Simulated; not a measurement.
## Si under changes of volume

One of the cells (20.165 Å³/atom); the others are scaled copies at fixed shape and fractional positions:

```
Si
1.0
     0.00000    2.72185    2.72185
     2.72185    0.00000    2.72185
     2.72185    2.72185    0.00000
Si
2
Direct
  0.50000 0.50000 0.50000
  0.75000 0.75000 0.75000
```

* Program: an electronic-structure code
* Functional: rPW86-PBE
* Dispersion: rVV10
* Potentials or basis: built-in PAW
* Cutoff: 420 eV (not typed: the program's choice for these potentials)
* k mesh: 8 × 8 × 8
* Occupations: fermi-dirac, width 0.05 eV
* Spin: no spin polarisation

```csv
volume (Å³/atom),energy over the lowest point (meV/atom),pressure (GPa),gap on the mesh (eV)
18.955,42.73,8.8,0.60
19.358,23.69,6.3,0.63
19.761,10.60,4.1,0.66
20.165,2.88,2.1,0.69
20.568,0.00,0.2,0.71
20.971,1.48,-1.4,0.74
21.375,?,?,?
```

What does the run at 21.375 Å³/atom give?

Energy over the lowest point 6.89 meV/atom; pressure -2.9 GPa; gap on the mesh 0.76 eV.

Worked out: A Birch-Murnaghan fit of order 3 (a polynomial in V^(-2/3)) to the other rows has its minimum at 20.63 Å³/atom with B0 = V·E''(V) = 87 GPa and B' = 4.3. It gives 6.90 meV/atom at 21.375 Å³/atom, against the run's 6.89, and -dE/dV = -2.9 GPa, against -2.9. A straight line through the other rows of the gap, of slope 1.37 eV per unit of ln V, extrapolates to 0.77 eV, against the run's 0.76.

Energies are extrapolated to zero smearing.

Caveats: the PAW data sets come from PBE, with cores solved anew for the run's functional, which leaves a small shift of forces and pressure.

A mesh can miss the band edges.

Timing: 7 timed runs behind this (inputs of 2 atoms) took 1.6 to 2.1 s of wall time each (median 1.9 s), on 2 threads of Intel Xeon at 2.7 GHz. Launch command: `dft run input.yaml --threads 2 --pin off --max-ram 5120MiB --backend cpu --events-out ev --progress --plain --runs-dir out`. The hosts were shared, so the times are rough. The program was a development build.
